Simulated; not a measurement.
# Fe: stress in a strained cell

Aim: deform Fe (equal xx and yy strain of -1 %) and compute stress, forces and field gradients with PAW.

Program: an electronic-structure code. Level of theory: DFT PBE, scalar-relativistic. These are calculated values, not measurements.

11 further runs of the same task are left out: 11 that didn't finish.

## Step 1: The system as given

Symmetry: P-1, No. 2, triclinic system. Conventional cell: a = 2.415 Å, b = 2.647 Å, c = 4.273 Å, α = 89.96°, β = 89.90°, γ = 63.01°. Fe (site symmetry 1) has 12 Fe at 2.42 to 2.69 Å as nearest neighbours.

Coordinates:

```cif
data_structure
_symmetry_space_group_name_H-M 'P 1'
_symmetry_Int_Tables_number 1
_cell_length_a 2.4154
_cell_length_b 2.6470
_cell_length_c 4.2731
_cell_angle_alpha 89.958
_cell_angle_beta 89.903
_cell_angle_gamma 63.011
_cell_volume 24.34
loop_
_atom_site_label
_atom_site_type_symbol
_atom_site_fract_x
_atom_site_fract_y
_atom_site_fract_z
_atom_site_occupancy
Fe1 Fe 0.86300 0.77052 0.75000 1
Fe2 Fe 0.13700 0.22948 0.25000 1
```

Atoms are numbered in the order of the input: Fe1, Fe2.

## Step 2: The deformed structure

Space group P-1 before, P-1 after.

## Step 3: Frozen-core PAW

The input, input.yaml:

```yaml
crystal:
  lattice:
    - [2.3912197587, 0.0, 0.0]
    - [1.1892435009, 2.335087274, 0.0]
    - [0.0071851229, -0.0001593438, 4.2730867543]
  atoms:
    - { symbol: Fe, position: [0.86300463, 0.77051534, 0.7500009], spin: 3.0 }
    - { symbol: Fe, position: [0.13699537, 0.22948466, 0.2499991], spin: 3.0 }
magnetization:
  spin_polarized: true
kpoints:
  mp_grid: { grid: [19, 17, 10] }
scf:
  occupations: { method: fermi_dirac, width: 0.05 }
hamiltonian:
  xc: pbe
  pseudopotentials: { kind: paw }
output:
  forces: true
  stress: true
  eigenvalues: true
  efg: { contact_densities: true }
  write_density: true
  write_potential: true
  elf: true
  volumetric_format: npy
```

Launch:

```bash
> dft run input.yaml --threads 1 --pin off --max-ram 3072MiB --backend cpu --events-out ev --progress --plain --runs-dir out
```

Standard output:

```text
Engine: dft
Pseudopotentials: kind: paw
Pseudopotential: Fe, paw, valence charge 16, recommended cutoff 420 eV (normal)
Functional definition: PBE
  parameter kappa = 0.804
  parameter beta = 0.06672455060314922
  exchange = pbe_x(kappa = kappa, mu = beta*pi^2/3)
  correlation = pbe_c(beta = beta)
Crystal: 2 atoms, lattice volume = 23.860 Å³
Basis set: ecut = 420 eV, 455 PW (Γ), exchange–correlation on 32×36×60 points (8 copies of the dense FFT grid, shifted against one another)
Bands: 23, of which v1, the nominal top of the filled ones, is band 16 counted from 1 (15 counted from 0)
Symmetry: 2 space group operations
Space group: P-1 (ITA 2), of the structure as read, at distance tolerance 2.9e-5 Å
Magnetic group: BNS 2.4 (UNI 4), of the structure as read, at distance tolerance 2.9e-5 Å
k-points: 1616 of 3230
Non-local potential: Fe, projectors of the file, l = 0: 3, l = 1: 2, l = 2: 3, l = 3: 1
PAW form: soft (Blöchl's): semilocal exchange-correlation on the pseudo side does not see the compensation charge
PAW one-centre angular grid: Fe, 590 points (default); XC on 64 Gauss nodes
Initial density: superposition of atomic densities (chi_scale 0.1, normalization cell)
Starting moments: Σ|m| = 6 μB on 2 of 2 sites
Initial wavefunctions: pseudopotential atomic-orbital guess
Functional: x = pbe(κ = 0.804, μ = 0.2195149727645171), c = pbe(β = 0.06672455060314922)
SCF iter   1: F=—  HF=-8960.491520 eV  |F-HF|=—  |Δ(HF+E_count)|=         —  Δρ=1.04e-1 (↑1.04e-1 ↓4.17e-2)  dr2=2.14e0  dr2_m=6.29e-1  M=4.541 μB ∫|m|=4.601 μB  β_m=0.30  ethr=3.10e-3  ⟨swp⟩=4.8  Hψ=272776  notcnv=0
Mixer restart at iter 1: flushing history
preconditioner: auto → none  [metal: Δε(μ)=0.000 eV  Ē_g=8.319 eV  σ=0.050 eV  W_gap=0.00  n_scr=4 (ndim 8)  ℏωp=30.4 eV  f_vac=0.000  D(μ)=3.03/eV (n_scr^D=36)  sad-step TF]
SCF iter   2: F=—  HF=-8959.700800 eV  |F-HF|=—  |Δ(HF+E_count)|=   7.91e-1  Δρ=2.76e-2 (↑1.83e-2 ↓2.76e-2)  dr2=1.92e-1  dr2_m=6.03e-2  M=5.006 μB ∫|m|=5.089 μB  β_m=0.34  ethr=3.10e-3  ⟨swp⟩=2.5  Hψ=132231  notcnv=0  defer=4251
SCF iter   3: F=—  HF=-8960.037022 eV  |F-HF|=—  |Δ(HF+E_count)|=   3.36e-1  Δρ=1.72e-2 (↑1.72e-2 ↓1.48e-2)  dr2=1.57e-2  dr2_m=4.41e-2  M=5.112 μB ∫|m|=5.229 μB  β_m=0.58  ethr=6.01e-4  ⟨swp⟩=2.3  Hψ=105958  notcnv=0  defer=4252
SCF iter   4: F=—  HF=-8960.495938 eV  |F-HF|=—  |Δ(HF+E_count)|=   4.59e-1  Δρ=9.86e-3 (↑9.86e-3 ↓6.13e-3)  dr2=8.42e-3  dr2_m=1.12e-2  M=5.049 μB ∫|m|=5.206 μB  β_m=0.79  ethr=4.92e-5  ⟨swp⟩=2.8  Hψ=154571  notcnv=0  defer=4252
SCF iter   5: F=—  HF=-8960.627663 eV  |F-HF|=—  |Δ(HF+E_count)|=   1.32e-1  Δρ=7.49e-3 (↑7.49e-3 ↓1.82e-3)  dr2=1.27e-2  dr2_m=2.05e-3  M=5.015 μB ∫|m|=5.202 μB  β_m=0.79  ethr=2.63e-5  ⟨swp⟩=2.5  Hψ=141654  notcnv=0  defer=4295
SCF iter   6: F=—  HF=-8960.634888 eV  |F-HF|=—  |Δ(HF+E_count)|=   7.22e-3  Δρ=1.26e-3 (↑1.26e-3 ↓4.16e-4)  dr2=3.51e-4  dr2_m=6.08e-5  M=4.965 μB ∫|m|=5.162 μB  β_m=0.77  ethr=2.63e-5  ⟨swp⟩=2.2  Hψ=136078  notcnv=0  defer=4310
SCF iter   7: F=—  HF=-8960.634807 eV  |F-HF|=—  |Δ(HF+E_count)|=   8.02e-5  Δρ=3.61e-4 (↑3.61e-4 ↓1.36e-4)  dr2=9.48e-6  dr2_m=1.20e-5  M=4.967 μB ∫|m|=5.165 μB  β_m=0.76  ethr=1.10e-6  ⟨swp⟩=1.7  Hψ=91998  notcnv=0  defer=4307
SCF iter   8: F=—  HF=-8960.634806 eV  |F-HF|=—  |Δ(HF+E_count)|=   1.20e-6  Δρ=1.42e-4 (↑1.42e-4 ↓9.89e-5)  dr2=4.88e-7  dr2_m=3.11e-6  M=4.967 μB ∫|m|=5.165 μB  β_m=0.75  ethr=2.96e-8  ⟨swp⟩=2.2  Hψ=98278  notcnv=0  defer=4307
SCF iter   9: F=—  HF=-8960.634806 eV  |F-HF|=—  |Δ(HF+E_count)|=   2.29e-7  Δρ=7.39e-5 (↑7.39e-5 ↓6.52e-5)  dr2=1.68e-7  dr2_m=1.04e-6  M=4.966 μB ∫|m|=5.165 μB  β_m=0.79  ethr=1.53e-9  ⟨swp⟩=2.0  Hψ=99370  notcnv=0  defer=4307
SCF iter  10: F=—  HF=-8960.634806 eV  |F-HF|=—  |Δ(HF+E_count)|=   9.29e-8  Δρ=2.74e-5 (↑2.74e-5 ↓1.69e-5)  dr2=4.61e-7  dr2_m=8.90e-9  M=4.966 μB ∫|m|=5.165 μB  β_m=0.70  ethr=5.26e-10  ⟨swp⟩=2.3  Hψ=125691  notcnv=0  defer=4307
SCF iter  11: F=—  HF=-8960.634806 eV  |F-HF|=—  |Δ(HF+E_count)|=   1.77e-8  Δρ=5.59e-6 (↑5.59e-6 ↓5.39e-6)  dr2=1.94e-8  dr2_m=4.39e-10  M=4.966 μB ∫|m|=5.165 μB  β_m=0.85  ethr=5.26e-10  ⟨swp⟩=2.0  Hψ=98613  notcnv=0  defer=4307
SCF iter  12: F=-8960.634806 eV  HF=-8960.634806 eV  |F-HF|=1.88e-9  |Δ(HF+E_count)|=   1.06e-8  Δρ=2.39e-6 (↑2.39e-6 ↓1.22e-6)  dr2=2.14e-9  dr2_m=9.39e-11  M=4.966 μB ∫|m|=5.165 μB  ethr=6.07e-11  ⟨swp⟩=7.7  Hψ=420116  notcnv=0
SCF 1 converged in 12 iterations: F = -8960.634806 eV  dr2 = 2.14e-9
SCF converged after 12 iterations
Magnetization: 4.9663 μB (18.4831 up, 13.5169 down)
Absolute magnetization: 5.1647 μB (∫|ρ↑−ρ↓|, with the PAW one-centre terms)
Spin contamination: 0.0807 ħ² per cell (⟨S²⟩ above its minimum at these occupations)
Per-site moments (μB) at R_I (Å): [(2.4983362190000538, 0.9863781504637502), (2.4983362190000538, 0.9863781504637502)]
Free energy (F): -8960.634806 eV
Harris-Foulkes:  -8960.634806 eV  (|F-HF|=1.88e-9)
Internal energy: -8960.616588 eV  (E = F + TS)
E sigma→0 (E₀):  -8960.625697 eV
Entropy (-TS):   -0.018218 eV (-9.109 meV/atom)
Fermi energy:    17.658122 eV
--- Per-component energies (eV) ---
  E_band       = -452.267310
  E_kinetic    = 698.641077
  E_local      = -4263.080905  (includes V_loc(G=0)·N_el)
  E_nonlocal   = 440.598003
  E_hartree    = 1787.320009
  E_xc         = -234.676424
  E_vxc        = -302.114453  (∫ρ·V_xc dr)
  E_paw        = -2734.683494  (= ΣΔE_a)
  E_vpaw       = -600.948835  (= ΣTr[D̂ρ^β])
  E_aug_tail   = 0.001705  (compensation charges beyond the density's cutoff)
  E_ewald      = -4654.736559
  E_smearing   = -0.018218  (= −TS)
  E_closure    = 0.000000  (closes the sum)
  Σ components = -8960.634806   (vs F -8960.634806, Δ=0.00e0)
--- Forces (eV/Å), atoms counted from 1 ---
  atom   1  Fe    -0.02866626     0.04849167     0.00004727
  atom   2  Fe     0.02866626    -0.04849167    -0.00004727
  max |Σ_I F_I| component: 0.00e0 eV/Å
--- Stress (GPa, compression-positive) ---
        1.655170      -0.145337       0.061577
       -0.145335      -0.584640      -0.001281
        0.061575      -0.001281      -0.948221
  P = ⅓ Tr σ = 0.0408 GPa (0.408 kbar)
--- PAW observables at the nuclei: V_zz in 10²¹ V/m², potentials from the cell's mean, atoms counted from 1 ---
  atom   1  Fe V_zz =    -0.834279   η = 0.2176   by run symmetry: allowed
            electrostatic potential = -3212.103955 V   contact ρ = 100577.851796 e/Å³   contact ρ_s (e/Å³): all electrons -4.121962, valence +1.997052
  atom   2  Fe V_zz =    -0.834279   η = 0.2176   by run symmetry: allowed
            electrostatic potential = -3212.103955 V   contact ρ = 100577.851796 e/Å³   contact ρ_s (e/Å³): all electrons -4.121962, valence +1.997052
--- Band table (eV; the first three rows and the last of 3232) ---
  k-point 0 ↑: bands = ["-70.5806", "-70.5272", "-36.7663", "-36.5108", "-36.4444", "-36.4425", "-36.3548", "-36.3459", "9.1656", "12.7521", "14.7390", "14.8002", "15.5030", "15.5798", "15.9155", "15.9687", "16.4626", "16.6766", "17.1288", "17.2331", "23.3470", "35.9782", "39.7584"]
  k-point 1 ↑: bands = ["-70.5793", "-70.5285", "-36.7586", "-36.5099", "-36.4499", "-36.4459", "-36.3546", "-36.3461", "9.2564", "12.7238", "14.7372", "14.7935", "15.4702", "15.6235", "15.8836", "15.9403", "16.5034", "16.7010", "16.8037", "17.1943", "23.8611", "36.0847", "39.0221"]
  k-point 2 ↑: bands = ["-70.5755", "-70.5323", "-36.7363", "-36.5088", "-36.4696", "-36.4502", "-36.3539", "-36.3467", "9.5250", "12.6101", "14.7409", "14.7758", "15.3777", "15.7189", "15.8161", "15.8729", "16.1310", "16.5962", "16.7560", "17.0823", "25.1496", "36.3784", "37.3374"]
  k-point 1615 ↓: bands = ["-67.5607", "-67.5314", "-33.9759", "-33.9255", "-33.7392", "-33.6629", "-33.5961", "-33.5547", "14.4691", "15.0609", "15.2354", "16.6127", "17.5613", "17.9115", "18.1480", "19.6939", "19.8266", "20.0654", "20.9385", "23.3364", "27.2992", "27.8006", "31.1277"]
```

Wall time 2.8 min (1 thread of Arm Neoverse V1, shared host); peak memory 1.4 GiB.

This run gives: pressure 0.04 GPa; no gap; largest force 0.056 eV/Å; spin moments Fe1 2.50 μB; Vzz Fe1 -0.83 (η = 0.22) (10²¹ V/m²).

Density in a lattice plane of the grid's cell (edges 2.39 and 4.27 Å, at 0.229 of the third edge), which holds Fe.

Ten even steps from ' ' (0.22 e/Å³) to '@' (30.48 e/Å³):
```
                            
                            
                            
                            
                            
                            
                            
                            
                            
                            
                            
    ..                      
..----::..                  
==**##**--..              ..
++%%@@%%==::              ::
==**##**--..              ..
..----::..                  
    ..                      
                            
                            
```
Columns run along the first of these edges and rows up along the second, over one cell in 14 and 20 even steps from the bottom left corner. Atoms in the plane (fractional): Fe at (0.14, 0.25).

ELF in the same plane.

Ten even steps from ' ' (0.15) to '@' (0.86):
```
::::::::::::::::::::::::::::
----------::::........::::::
::------::::....    ......::
::::::::::....          ....
::::::::::....          ....
::::::::::....          ....
::------::::....    ......::
----------::::........::::::
::::::::::::::::::::::::::::
          ....::::::::::....
              ..::::....    
::----::..      ......      
==****++==::    ....    ..::
##%%@@%%**==::  ....  ..::==
%%@@@@@@##++::..........--++
##%%@@%%**==::  ....  ..::==
==****++==::    ....    ..::
::----::..      ......      
              ..::::....    
          ....::::::::::....
```
Columns run along the first of these edges and rows up along the second, over one cell in 14 and 20 even steps from the bottom left corner. Atoms in the plane (fractional): Fe at (0.14, 0.25).

Both are smooth fields of the valence electrons: close to the nuclei they are not physical.

Spin density (up less down) in a lattice plane of the grid's cell (edges 2.39 and 4.27 Å, at 0.229 of the third edge), which holds Fe.

Values in e/Å³, 12 rows by 6 columns:
```
-0.02 -0.02 -0.02 -0.01 -0.01 -0.01
-0.01 -0.02 -0.01  0.01  0.01  0.00
-0.01 -0.01  0.00  0.02  0.03  0.02
-0.01 -0.02 -0.01  0.01  0.01  0.00
-0.02 -0.02 -0.02 -0.01 -0.01 -0.01
 0.01  0.02  0.01 -0.01 -0.02 -0.01
 0.26  0.30  0.18  0.03 -0.01  0.07
 1.57  2.62  0.87  0.07  0.01  0.18
 2.62  5.78  1.19  0.07  0.01  0.20
 1.56  2.62  0.88  0.07  0.01  0.18
 0.26  0.30  0.18  0.03 -0.01  0.06
 0.01  0.02  0.01 -0.01 -0.02 -0.01
```
Columns run along the first of these edges and rows up along the second, over one cell in 6 and 12 even steps from the bottom left corner. Atoms in the plane (fractional): Fe at (0.14, 0.25).

## Step 4: Stress and forces compared

Stress (GPa, compression positive):

```tsv
method	xx	yy	zz	yz	xz	xy
PAW	1.66	-0.58	-0.95	0.00	0.06	-0.15
```

Forces (eV/Å):

```tsv
atom	PAW x	PAW y	PAW z
Fe1	-0.029	0.048	0.000
Fe2	0.029	-0.048	0.000
```

| method | pressure (GPa) | largest force (eV/Å) | moment Fe1 (μB) | Vzz Fe1 (10²¹ V/m²) | SCF cycles, all passes | time |
| --- | --- | --- | --- | --- | --- | --- |
| PAW | 0.04 | 0.056 | 2.50 | -0.83 | 12 | 2.8 min |

## Step 5: Outcome

```
                                quantity         value
                                pressure  PAW 0.04 GPa
largest shear or deviatoric stress (PAW)      1.61 GPa
```

What this shows: The largest part of the stress beyond the pressure is 1.61 GPa in size, in the xx component; the atoms are carried along and not relaxed. No run of the undeformed cell stands beside it, so the pressure holds what the given cell had before the change. Other magnetic orders may lie lower; this is the state that the run reached.
